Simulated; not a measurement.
# Al3GaN4: convergence and cost

This session on Al3GaN4 sets out to test the k-point mesh, then sweep the k-point mesh shifted by half a step.

Computed with an electronic-structure code (DFT PBE, scalar-relativistic, plane waves, PAW, unless a step's input says otherwise).

### 1 The structure to begin with

Symmetry: P-43m, No. 215, cubic system. The conventional cell has a = 4.401 Å, b = 4.401 Å, c = 4.401 Å, α = 90.00°, β = 90.00°, γ = 90.00°. Al (site symmetry -42m) is surrounded by 4 N at 1.89 Å. Around Ga (site symmetry -43m) lie 4 N at 1.95 Å. N (site symmetry 3m) has 3 Al at 1.89 Å and 1 Ga at 1.95 Å as nearest neighbours.

As a file:

```
CELL_PARAMETERS angstrom
4.40144 0.00000 0.00000
0.00000 4.40144 0.00000
0.00000 0.00000 4.40144
ATOMIC_POSITIONS crystal
Al 0.50000 0.50000 0.00000
Al 0.50000 0.00000 0.50000
Al 0.00000 0.50000 0.50000
Ga 0.00000 0.00000 0.00000
N 0.74416 0.74416 0.25584
N 0.74416 0.25584 0.74416
N 0.25584 0.74416 0.74416
N 0.25584 0.25584 0.25584
```

Source of the structure: the Materials Project (structure only). It is taken as it stands there.

### 2 The base input

input.yaml reads:

```yaml
crystal:
  lattice:
    - [4.40143853, 0.0, 0.0]
    - [0.0, 4.40143853, 0.0]
    - [0.0, 0.0, 4.40143853]
  atoms:
    - { symbol: Al, position: [0.5, 0.5, 0.0] }
    - { symbol: Al, position: [0.5, 0.0, 0.5] }
    - { symbol: Al, position: [0.0, 0.5, 0.5] }
    - { symbol: Ga, position: [0.0, 0.0, 0.0] }
    - { symbol: "N", position: [0.74416343, 0.74416343, 0.25583657] }
    - { symbol: "N", position: [0.74416343, 0.25583657, 0.74416343] }
    - { symbol: "N", position: [0.25583657, 0.74416343, 0.74416343] }
    - { symbol: "N", position: [0.25583657, 0.25583657, 0.25583657] }
basis:
  ecutwfc: 420
kpoints:
  mp_grid: { grid: [6, 6, 6] }
hamiltonian:
  xc: pbe
scf:
  occupations: { method: gaussian, width: 0.02 }
output:
  forces: true
  stress: true
  eigenvalues: true
  populations: true
  write_density: true
  write_potential: true
  elf: true
  volumetric_format: npy
```

Its results, from an earlier run: -867.5623 eV/atom at zero smearing, pressure 4.99 GPa, largest force 0.022 eV/Å, gap on the mesh 3.46 eV, in 6 SCF cycles and 5.6 s.

### 3 K-point mesh: 1×1×1

Edit input.yaml of step 2 so:

```diff
@@ -17,3 +17,3 @@
 kpoints:
-  mp_grid: { grid: [6, 6, 6] }
+  mp_grid: { grid: [1, 1, 1] }
 hamiltonian:
@@ -26,6 +26 @@
   eigenvalues: true
-  populations: true
-  write_density: true
-  write_potential: true
-  elf: true
-  volumetric_format: npy
```

On the command line:

```sh
$ dft run input.yaml --threads 2 --pin off --max-ram 5120MiB --backend cpu --events-out ev --progress --plain --runs-dir out
```

The program printed (excerpt; [...] marks lines left out):

```text
Warning: RAYON_NUM_THREADS=2 ignored (pool sized by the plan → 2); use --threads N
[...]
Pseudopotentials: kind: paw
Pseudopotential: Al, paw, valence charge 3, recommended cutoff 420 eV (normal), Al.paw
Pseudopotential: Ga, paw, valence charge 13, recommended cutoff 420 eV (normal), Ga.paw
Pseudopotential: N, paw, valence charge 5, recommended cutoff 420 eV (normal), N.paw
Functional definition: PBE
[...]
Crystal: 8 atoms, lattice volume = 85.268 Å³
Basis set: ecut = 420 eV, 1743 PW (Γ), exchange–correlation on 60×60×60 points (8 copies of the dense FFT grid, shifted against one another)
Bands: 29, of which v1, the nominal top of the filled ones, is band 21 counted from 1 (20 counted from 0)
Symmetry: 24 space group operations
Space group: P-43m (ITA 215), of the structure as read, at distance tolerance 4.4e-5 Å
k-points: 1
[...]
SCF iter   1: F=—  HF=-6933.414129 eV  |F-HF|=—  |Δ(HF+E_count)|=         —  Δρ=3.11e-2  dr2=1.01e0  ethr=1.77e-3  ⟨swp⟩=7.0  Hψ=143  notcnv=0
[...]
SCF iter   8: F=-6933.220833 eV  HF=-6933.220833 eV  |F-HF|=7.40e-9  |Δ(HF+E_count)|=   8.50e-7  Δρ=5.98e-6  dr2=2.34e-8  ethr=2.38e-10  ⟨swp⟩=8.0  Hψ=131  notcnv=0
[...]
SCF converged after 8 iterations
Free energy (F): -6933.220833 eV
[...]
E sigma→0 (E₀):  -6933.220833 eV
Fermi energy:    9.814925 eV
[...]
--- Forces (eV/Å), atoms counted from 1 ---
  atom   1  Al     0.00000000     0.00000000     0.00000000
  atom   2  Al     0.00000000    -0.00000000    -0.00000000
  atom   3  Al     0.00000000     0.00000000     0.00000000
  atom   4  Ga    -0.00000000    -0.00000000    -0.00000000
  atom   5  N     -0.41101278    -0.41101278     0.41101278
  atom   6  N     -0.41101278     0.41101278    -0.41101278
  atom   7  N      0.41101278    -0.41101278    -0.41101278
  atom   8  N      0.41101278     0.41101278     0.41101278
[...]
--- Stress (GPa, compression-positive) ---
       11.531600       0.000000      -0.000000
        0.000000      11.531600       0.000000
       -0.000000       0.000000      11.531600
  P = ⅓ Tr σ = 11.5316 GPa (115.316 kbar)
--- Band table (eV) ---
  k-point 0: bands = ["-7.1047", "-5.7897", "-5.7897", "-5.7897", "-5.2639", "-5.2639", "-3.7640", "-3.7640", "-3.7640", "2.2148", "3.1462", "3.1462", "6.1063", "6.1063", "6.1063", "6.1417", "6.1417", "6.1417", "8.2045", "8.2045", "8.2045", "11.4254", "11.4254", "11.4254", "11.6028", [...]
```

Run time: 1.2 s. Hardware: 2 threads of Intel Xeon at 2.50GHz (Skylake/Cascade Lake), shared host; peak memory 0.31 GiB.

This run gives -866.6526 eV/atom at zero smearing, pressure 11.53 GPa, largest force 0.712 eV/Å and a gap of 3.22 eV on the mesh.

### 4 K-point mesh: 2×2×2

Edit input.yaml of step 3 so:

```diff
@@ -17,3 +17,3 @@
 kpoints:
-  mp_grid: { grid: [1, 1, 1] }
+  mp_grid: { grid: [2, 2, 2] }
 hamiltonian:
```

On the command line:

```sh
$ dft run input.yaml --threads 2 --pin off --max-ram 5120MiB --backend cpu --events-out ev --progress --plain --runs-dir out
```

The program printed (excerpt; [...] marks lines left out):

```text
Warning: RAYON_NUM_THREADS=2 ignored (pool sized by the plan → 2); use --threads N
[...]
[... 5 set-up lines as earlier in the session ...]
[...]
Crystal: 8 atoms, lattice volume = 85.268 Å³
Basis set: ecut = 420 eV, 1743 PW (Γ), exchange–correlation on 60×60×60 points (8 copies of the dense FFT grid, shifted against one another)
Bands: 29, of which v1, the nominal top of the filled ones, is band 21 counted from 1 (20 counted from 0)
[... 2 set-up lines as earlier in the session ...]
k-points: 4 of 8
[...]
SCF iter   6: F=-6940.355447 eV  HF=-6940.355447 eV  |F-HF|=1.10e-8  |Δ(HF+E_count)|=   1.02e-7  Δρ=5.04e-6  dr2=1.59e-8  ethr=2.33e-10  ⟨swp⟩=9.8  Hψ=490  notcnv=0
[...]
SCF converged after 6 iterations
Free energy (F): -6940.355447 eV
[...]
E sigma→0 (E₀):  -6940.355447 eV
Fermi energy:    9.403751 eV
[...]
--- Forces (eV/Å), atoms counted from 1 ---
  atom   1  Al    -0.00000000     0.00000000    -0.00000000
  atom   2  Al    -0.00000000     0.00000000    -0.00000000
  atom   3  Al    -0.00000000     0.00000000     0.00000000
  atom   4  Ga    -0.00000000     0.00000000    -0.00000000
  atom   5  N     -0.02483311    -0.02483311     0.02483311
  atom   6  N     -0.02483311     0.02483311    -0.02483311
  atom   7  N      0.02483311    -0.02483311    -0.02483311
  atom   8  N      0.02483311     0.02483311     0.02483311
[...]
--- Stress (GPa, compression-positive) ---
        4.771332      -0.000000       0.000000
        0.000000       4.771332      -0.000000
       -0.000000      -0.000000       4.771332
  P = ⅓ Tr σ = 4.7713 GPa (47.713 kbar)
--- Band table (eV) ---
[... band rows left out ...]
[...]
```

Wall time 1.5 s (2 threads of Intel Xeon at 2.50GHz (Skylake/Cascade Lake), shared host); peak memory 0.34 GiB.

Read-out: -867.5444 eV/atom at zero smearing, pressure 4.77 GPa, largest force 0.043 eV/Å and a gap of 3.43 eV on the mesh.

### 5 K-point mesh set to 4×4×4

Edit input.yaml of step 4 so:

```diff
@@ -17,3 +17,3 @@
 kpoints:
-  mp_grid: { grid: [2, 2, 2] }
+  mp_grid: { grid: [4, 4, 4] }
 hamiltonian:
```

On the command line:

```sh
$ dft run input.yaml --threads 2 --pin off --max-ram 5120MiB --backend cpu --events-out ev --progress --plain --runs-dir out
```

The program printed:

```text
Warning: RAYON_NUM_THREADS=2 ignored (pool sized by the plan → 2); use --threads N
Engine: dft, x86_64-unknown-linux-gnu
[... 5 set-up lines as earlier in the session ...]
  parameter kappa = 0.804
  parameter beta = 0.06672455060314922
  exchange = pbe_x(kappa = kappa, mu = beta*pi^2/3)
  correlation = pbe_c(beta = beta)
Crystal: 8 atoms, lattice volume = 85.268 Å³
Basis set: ecut = 420 eV, 1743 PW (Γ), exchange–correlation on 60×60×60 points (8 copies of the dense FFT grid, shifted against one another)
Bands: 29, of which v1, the nominal top of the filled ones, is band 21 counted from 1 (20 counted from 0)
[... 2 set-up lines as earlier in the session ...]
k-points: 10 of 64 (time reversal used)
Non-local potential: Al, projectors of the file, l = 0: 2, l = 1: 2, l = 2: 1
Non-local potential: Ga, projectors of the file, l = 0: 2, l = 1: 2, l = 2: 3, l = 3: 1
Non-local potential: N, projectors of the file, l = 0: 2, l = 1: 2, l = 2: 1
PAW form: soft (Blöchl's): semilocal exchange-correlation on the pseudo side does not see the compensation charge
PAW one-centre angular grid: Al, 110 points (default); XC on 64 Gauss nodes
PAW one-centre angular grid: Ga, 590 points (default); XC on 64 Gauss nodes
PAW one-centre angular grid: N, 110 points (default); XC on 64 Gauss nodes
Initial density: superposition of atomic densities (neutral atoms: chi_scale 0, normalization atom), corrected by the library's trained network
Initial wavefunctions: pseudopotential atomic-orbital guess
Functional: x = pbe(κ = 0.804, μ = 0.2195149727645171), c = pbe(β = 0.06672455060314922)
SCF iter   1: F=—  HF=-6940.496240 eV  |F-HF|=—  |Δ(HF+E_count)|=         —  Δρ=1.04e-3  dr2=7.34e-4  ethr=1.77e-3  ⟨swp⟩=8.4  Hψ=1474  notcnv=0
preconditioner: auto → Resta (q_TF=auto, 2.425 Å⁻¹)  ε∞=4.1  [insulator: Δε(μ)=3.458 eV  Ē_g=14.789 eV  σ=0.020 eV  W_gap=1.00  n_scr=18 (ndim 8)  ℏωp=26.1 eV  f_vac=0.000  D(μ)=0.00/eV (n_scr^D=0)  ε∞_Penn≈4.1]
SCF iter   2: F=—  HF=-6940.496472 eV  |F-HF|=—  |Δ(HF+E_count)|=   2.32e-4  Δρ=5.59e-4  dr2=1.67e-4  ethr=1.75e-6  ⟨swp⟩=2.1  Hψ=567  notcnv=0  defer=5
SCF iter   3: F=—  HF=-6940.496611 eV  |F-HF|=—  |Δ(HF+E_count)|=   1.40e-4  Δρ=1.34e-4  dr2=1.41e-5  ethr=3.98e-7  ⟨swp⟩=2.1  Hψ=427  notcnv=0  defer=3
automatic band count: iteration 3 solves 28 bands in place of 29: the levels show a gap, and the empty bands left out lie too high to hold charge; the band table lists the bands solved (type scf.n_extra_bands for more)
SCF iter   4: F=—  HF=-6940.496745 eV  |F-HF|=—  |Δ(HF+E_count)|=   1.33e-4  Δρ=5.30e-5  dr2=1.67e-6  ethr=3.36e-8  ⟨swp⟩=2.0  Hψ=458  notcnv=0  defer=3
SCF iter   5: F=—  HF=-6940.496745 eV  |F-HF|=—  |Δ(HF+E_count)|=   4.86e-7  Δρ=2.50e-5  dr2=3.10e-7  ethr=3.99e-9  ⟨swp⟩=2.2  Hψ=437  notcnv=0  defer=3
SCF iter   6: F=-6940.496745 eV  HF=-6940.496745 eV  |F-HF|=8.37e-9  |Δ(HF+E_count)|=   1.34e-7  Δρ=5.46e-6  dr2=2.23e-8  ethr=2.38e-10  ⟨swp⟩=8.6  Hψ=1237  notcnv=0
SCF 1 converged in 6 iterations: F = -6940.496745 eV  dr2 = 2.23e-8
SCF converged after 6 iterations
Free energy (F): -6940.496745 eV
Harris-Foulkes:  -6940.496745 eV  (|F-HF|=8.37e-9)
Internal energy: -6940.496745 eV  (E = F + TS)
E sigma→0 (E₀):  -6940.496745 eV
Fermi energy:    9.389118 eV
--- Per-component energies (eV) ---
  E_band       = 27.854121
  E_kinetic    = 725.749034
  E_local      = -3063.901063  (includes V_loc(G=0)·N_el)
  E_nonlocal   = 640.883807
  E_hartree    = 1345.187782
  E_xc         = -434.409870
  E_vxc        = -458.159335  (∫ρ·V_xc dr)
  E_paw        = -3905.850233  (= ΣΔE_a)
  E_vpaw       = -507.093425  (= ΣTr[D̂ρ^β])
  E_aug_tail   = 0.000339  (compensation charges beyond the density's cutoff)
  E_ewald      = -2248.156541
  E_smearing   = -0.000000  (= −TS)
  E_closure    = -0.000000  (closes the sum)
  Σ components = -6940.496745   (vs F -6940.496745, Δ=0.00e0)
--- Forces (eV/Å), atoms counted from 1 ---
  atom   1  Al    -0.00000000    -0.00000000     0.00000000
  atom   2  Al    -0.00000000     0.00000000     0.00000000
  atom   3  Al    -0.00000000     0.00000000     0.00000000
  atom   4  Ga    -0.00000000     0.00000000     0.00000000
  atom   5  N     -0.01259611    -0.01259611     0.01259611
  atom   6  N     -0.01259611     0.01259611    -0.01259611
  atom   7  N      0.01259611    -0.01259611    -0.01259611
  atom   8  N      0.01259611     0.01259611     0.01259611
  max |Σ_I F_I| component: 1.25e-16 eV/Å
--- Stress (GPa, compression-positive) ---
        4.989721       0.000000       0.000000
        0.000000       4.989721      -0.000000
        0.000000      -0.000000       4.989721
  P = ⅓ Tr σ = 4.9897 GPa (49.897 kbar)
--- Band table (eV; the first three rows and the last of 10) ---
  k-point 0: bands = ["-7.5225", "-5.8055", "-5.8055", "-5.8055", "-5.0332", "-5.0332", "-4.0682", "-4.0682", "-4.0682", "1.9430", "2.8143", "2.8143", "5.6832", "5.6832", "5.6832", "5.6916", "5.6916", "5.6916", "7.6606", "7.6606", "7.6606", "11.1177", "11.1177", "11.1177", "11.1681", "14.7087", "16.3811", "16.3811"]
  k-point 1: bands = ["-7.2440", "-5.9421", "-5.8195", "-5.8195", "-5.0305", "-5.0230", "-4.4826", "-4.0167", "-4.0167", "2.3993", "3.1019", "3.3253", "5.0120", "5.1614", "5.1756", "5.1756", "5.9323", "5.9323", "6.5081", "7.3440", "7.3440", "11.8678", "12.3265", "12.3265", "12.4583", "15.4819", "17.0024", "17.3154"]
  k-point 2: bands = ["-6.6388", "-6.4279", "-5.8330", "-5.8330", "-5.0277", "-4.9989", "-4.8567", "-3.9647", "-3.9647", "3.0946", "3.6464", "4.0072", "4.3951", "4.5023", "4.7657", "4.7657", "5.0406", "6.4568", "6.4568", "6.7353", "6.7353", "13.2924", "13.3408", "13.8206", "13.8206", "16.1969", "17.4579", "18.7835"]
  k-point 9: bands = ["-6.1509", "-6.1509", "-6.1509", "-5.5933", "-4.9968", "-4.9968", "-4.3126", "-4.3126", "-4.3126", "1.0913", "1.7091", "1.7091", "1.7091", "6.9322", "6.9322", "6.9322", "7.0572", "7.0572", "7.3024", "7.3024", "7.3024", "13.2100", "14.6978", "14.6978", "14.6978", "17.1665", "17.3552", "17.3552"]
```

Wall time 2.7 s (2 threads of Intel Xeon at 2.50GHz (Skylake/Cascade Lake), shared host); peak memory 0.34 GiB.

This run gives -867.5621 eV/atom at zero smearing, pressure 4.99 GPa, largest force 0.022 eV/Å and a gap of 3.46 eV on the mesh.

### 6 K-point mesh: 8×8×8

Edit input.yaml of step 5 so:

```diff
@@ -17,3 +17,3 @@
 kpoints:
-  mp_grid: { grid: [4, 4, 4] }
+  mp_grid: { grid: [8, 8, 8] }
 hamiltonian:
```

On the command line:

```sh
$ dft run input.yaml --threads 2 --pin off --max-ram 5120MiB --backend cpu --events-out ev --progress --plain --runs-dir out
```

The program printed:

```text
Warning: RAYON_NUM_THREADS=2 ignored (pool sized by the plan → 2); use --threads N
[... 10 set-up lines as earlier in the session ...]
Crystal: 8 atoms, lattice volume = 85.268 Å³
Basis set: ecut = 420 eV, 1743 PW (Γ), exchange–correlation on 60×60×60 points (8 copies of the dense FFT grid, shifted against one another)
Bands: 29, of which v1, the nominal top of the filled ones, is band 21 counted from 1 (20 counted from 0)
[... 2 set-up lines as earlier in the session ...]
k-points: 35 of 512 (time reversal used)
[... 10 set-up lines as earlier in the session ...]
SCF iter   1: F=—  HF=-6940.497960 eV  |F-HF|=—  |Δ(HF+E_count)|=         —  Δρ=1.04e-3  dr2=7.45e-4  ethr=1.77e-3  ⟨swp⟩=7.8  Hψ=5074  notcnv=0
preconditioner: auto → Resta (q_TF=auto, 2.425 Å⁻¹)  ε∞=4.1  [insulator: Δε(μ)=3.453 eV  Ē_g=14.784 eV  σ=0.020 eV  W_gap=1.00  n_scr=18 (ndim 8)  ℏωp=26.1 eV  f_vac=0.000  D(μ)=0.00/eV (n_scr^D=0)  ε∞_Penn≈4.1]
SCF iter   2: F=—  HF=-6940.498223 eV  |F-HF|=—  |Δ(HF+E_count)|=   2.63e-4  Δρ=5.58e-4  dr2=1.67e-4  ethr=1.77e-6  ⟨swp⟩=2.0  Hψ=2007  notcnv=0  defer=25
SCF iter   3: F=—  HF=-6940.498363 eV  |F-HF|=—  |Δ(HF+E_count)|=   1.41e-4  Δρ=1.30e-4  dr2=1.40e-5  ethr=3.97e-7  ⟨swp⟩=2.1  Hψ=1510  notcnv=0  defer=17
automatic band count: iteration 3 solves 28 bands in place of 29: the levels show a gap, and the empty bands left out lie too high to hold charge; the band table lists the bands solved (type scf.n_extra_bands for more)
SCF iter   4: F=—  HF=-6940.498493 eV  |F-HF|=—  |Δ(HF+E_count)|=   1.30e-4  Δρ=5.27e-5  dr2=1.69e-6  ethr=3.32e-8  ⟨swp⟩=2.0  Hψ=1610  notcnv=0  defer=17
SCF iter   5: F=—  HF=-6940.498494 eV  |F-HF|=—  |Δ(HF+E_count)|=   4.26e-7  Δρ=2.49e-5  dr2=3.09e-7  ethr=4.02e-9  ⟨swp⟩=2.3  Hψ=1537  notcnv=0  defer=17
SCF iter   6: F=-6940.498494 eV  HF=-6940.498494 eV  |F-HF|=8.18e-9  |Δ(HF+E_count)|=   1.36e-7  Δρ=5.63e-6  dr2=2.32e-8  ethr=2.38e-10  ⟨swp⟩=7.9  Hψ=4271  notcnv=0
SCF 1 converged in 6 iterations: F = -6940.498494 eV  dr2 = 2.32e-8
SCF converged after 6 iterations
Free energy (F): -6940.498494 eV
Harris-Foulkes:  -6940.498494 eV  (|F-HF|=8.18e-9)
Internal energy: -6940.498494 eV  (E = F + TS)
E sigma→0 (E₀):  -6940.498494 eV
Fermi energy:    9.391251 eV
--- Per-component energies (eV) ---
  E_band       = 27.844511
  E_kinetic    = 725.730811
  E_local      = -3063.893948  (includes V_loc(G=0)·N_el)
  E_nonlocal   = 640.899685
  E_hartree    = 1345.181572
  E_xc         = -434.408059
  E_vxc        = -458.156808  (∫ρ·V_xc dr)
  E_paw        = -3905.852352  (= ΣΔE_a)
  E_vpaw       = -507.097055  (= ΣTr[D̂ρ^β])
  E_aug_tail   = 0.000339  (compensation charges beyond the density's cutoff)
  E_ewald      = -2248.156541
  E_smearing   = -0.000000  (= −TS)
  E_closure    = 0.000000  (closes the sum)
  Σ components = -6940.498494   (vs F -6940.498494, Δ=0.00e0)
--- Forces (eV/Å), atoms counted from 1 ---
  atom   1  Al    -0.00000000     0.00000000     0.00000000
  atom   2  Al    -0.00000000     0.00000000    -0.00000000
  atom   3  Al    -0.00000000     0.00000000     0.00000000
  atom   4  Ga    -0.00000000     0.00000000     0.00000000
  atom   5  N     -0.01264189    -0.01264189     0.01264189
  atom   6  N     -0.01264189     0.01264189    -0.01264189
  atom   7  N      0.01264189    -0.01264189    -0.01264189
  atom   8  N      0.01264189     0.01264189     0.01264189
  max |Σ_I F_I| component: 9.54e-17 eV/Å
--- Stress (GPa, compression-positive) ---
        4.992842      -0.000000      -0.000000
        0.000000       4.992842      -0.000000
        0.000000      -0.000000       4.992842
  P = ⅓ Tr σ = 4.9928 GPa (49.928 kbar)
--- Band table (eV; the first three rows and the last of 35) ---
  k-point 0: bands = ["-7.5228", "-5.8056", "-5.8056", "-5.8056", "-5.0332", "-5.0332", "-4.0684", "-4.0684", "-4.0684", "1.9428", "2.8141", "2.8141", "5.6830", "5.6830", "5.6830", "5.6913", "5.6913", "5.6913", "7.6602", "7.6602", "7.6602", "11.1176", "11.1176", "11.1176", "11.1679", "14.7086", "16.3810", "16.3810"]
  k-point 1: bands = ["-7.4512", "-5.8351", "-5.8097", "-5.8097", "-5.0324", "-5.0305", "-4.1936", "-4.0533", "-4.0533", "2.0714", "2.8880", "2.9448", "5.4927", "5.5223", "5.5223", "5.5443", "5.7506", "5.7506", "7.2944", "7.5793", "7.5793", "11.2802", "11.4618", "11.4618", "11.6159", "14.9391", "16.5379", "16.6353"]
  k-point 2: bands = ["-7.2443", "-5.9422", "-5.8196", "-5.8196", "-5.0304", "-5.0230", "-4.4827", "-4.0168", "-4.0168", "2.3991", "3.1017", "3.3251", "5.0117", "5.1612", "5.1753", "5.1753", "5.9320", "5.9320", "6.5078", "7.3437", "7.3437", "11.8677", "12.3263", "12.3263", "12.4581", "15.4818", "17.0023", "17.3153"]
  k-point 34: bands = ["-6.1510", "-6.1510", "-6.1510", "-5.5936", "-4.9967", "-4.9967", "-4.3127", "-4.3127", "-4.3127", "1.0911", "1.7089", "1.7089", "1.7089", "6.9319", "6.9319", "6.9319", "7.0569", "7.0569", "7.3021", "7.3021", "7.3021", "13.2099", "14.6977", "14.6977", "14.6977", "17.1662", "17.3550", "17.3550"]
```

Run time: 6.6 s. Hardware: 2 threads of Intel Xeon at 2.50GHz (Skylake/Cascade Lake), shared host; peak memory 0.38 GiB.

Read-out: -867.5623 eV/atom at zero smearing, pressure 4.99 GPa, largest force 0.022 eV/Å and a gap of 3.45 eV on the mesh.

### 7 The sweep of the k-point mesh side by side

ΔE: energy per atom at zero smearing, less that of the run at 8×8×8. Pressure is positive in compression.

| mesh | ΔE (meV/atom) | pressure (GPa) | largest change of a force component (eV/Å) | gap on the mesh (eV) | irreducible points | SCF cycles | CPU time |
| --- | --- | --- | --- | --- | --- | --- | --- |
| 1×1×1 | 910 | 11.53 | 0.398 | 3.221 | 1 | 8 | 1.9 s |
| 2×2×2 | 17.9 | 4.77 | 0.012 | 3.434 | 4 | 6 | 2.3 s |
| 4×4×4 | 0.22 | 4.99 | 0.000 | 3.457 | 10 | 6 | 4.7 s |
| 6×6×6 | 0.02 | 4.99 | 0.000 | 3.457 | 20 | 6 | 10 s |
| 8×8×8 | 0.00 | 4.99 | 0.000 | 3.453 | 35 | 6 | 13 s |

The times were taken beside other jobs on the same host; read them as orders of magnitude.

### 8 K-point mesh shifted by half a step set to 2×2×2

Edit input.yaml of step 6 so:

```diff
@@ -17,3 +17,3 @@
 kpoints:
-  mp_grid: { grid: [8, 8, 8] }
+  mp_grid: { grid: [2, 2, 2], shift: [0.5, 0.5, 0.5] }
 hamiltonian:
```

On the command line:

```sh
$ dft run input.yaml --threads 2 --pin off --max-ram 5120MiB --backend cpu --events-out ev --progress --plain --runs-dir out
```

The program printed (excerpt; [...] marks lines left out):

```text
Warning: RAYON_NUM_THREADS=2 ignored (pool sized by the plan → 2); use --threads N
[...]
[... 5 set-up lines as earlier in the session ...]
[...]
Crystal: 8 atoms, lattice volume = 85.268 Å³
Basis set: ecut = 420 eV, 1743 PW (Γ), exchange–correlation on 60×60×60 points (8 copies of the dense FFT grid, shifted against one another)
Bands: 29, of which v1, the nominal top of the filled ones, is band 21 counted from 1 (20 counted from 0)
[... 2 set-up lines as earlier in the session ...]
k-points: 1 of 8 (time reversal used)
[...]
SCF iter   6: F=-6940.305607 eV  HF=-6940.305607 eV  |F-HF|=1.64e-8  |Δ(HF+E_count)|=   2.86e-8  Δρ=8.54e-6  dr2=4.19e-8  ethr=2.38e-10  ⟨swp⟩=5.0  Hψ=108  notcnv=0
[...]
SCF converged after 6 iterations
Free energy (F): -6940.305607 eV
[...]
E sigma→0 (E₀):  -6940.305607 eV
Fermi energy:    10.312333 eV
[...]
--- Forces (eV/Å), atoms counted from 1 ---
  atom   1  Al    -0.00000000     0.00000000    -0.00000000
  atom   2  Al    -0.00000000     0.00000000     0.00000000
  atom   3  Al    -0.00000000     0.00000000     0.00000000
  atom   4  Ga    -0.00000000     0.00000000    -0.00000000
  atom   5  N     -0.01366713    -0.01366713     0.01366713
  atom   6  N     -0.01366713     0.01366713    -0.01366713
  atom   7  N      0.01366713    -0.01366713    -0.01366713
  atom   8  N      0.01366713     0.01366713     0.01366713
[...]
--- Stress (GPa, compression-positive) ---
        5.243890       0.000000       0.000000
       -0.000000       5.243890      -0.000000
        0.000000      -0.000000       5.243890
  P = ⅓ Tr σ = 5.2439 GPa (52.439 kbar)
--- Band table (eV) ---
[... band rows left out ...]
```

Run time: 1.1 s. Hardware: 2 threads of Intel Xeon at 2.50GHz (Skylake/Cascade Lake), shared host; peak memory 0.31 GiB.

Read-out: -867.5382 eV/atom at zero smearing, pressure 5.24 GPa, largest force 0.024 eV/Å and a gap of 5.77 eV on the mesh.

(Part 1 of 2 ends here.)
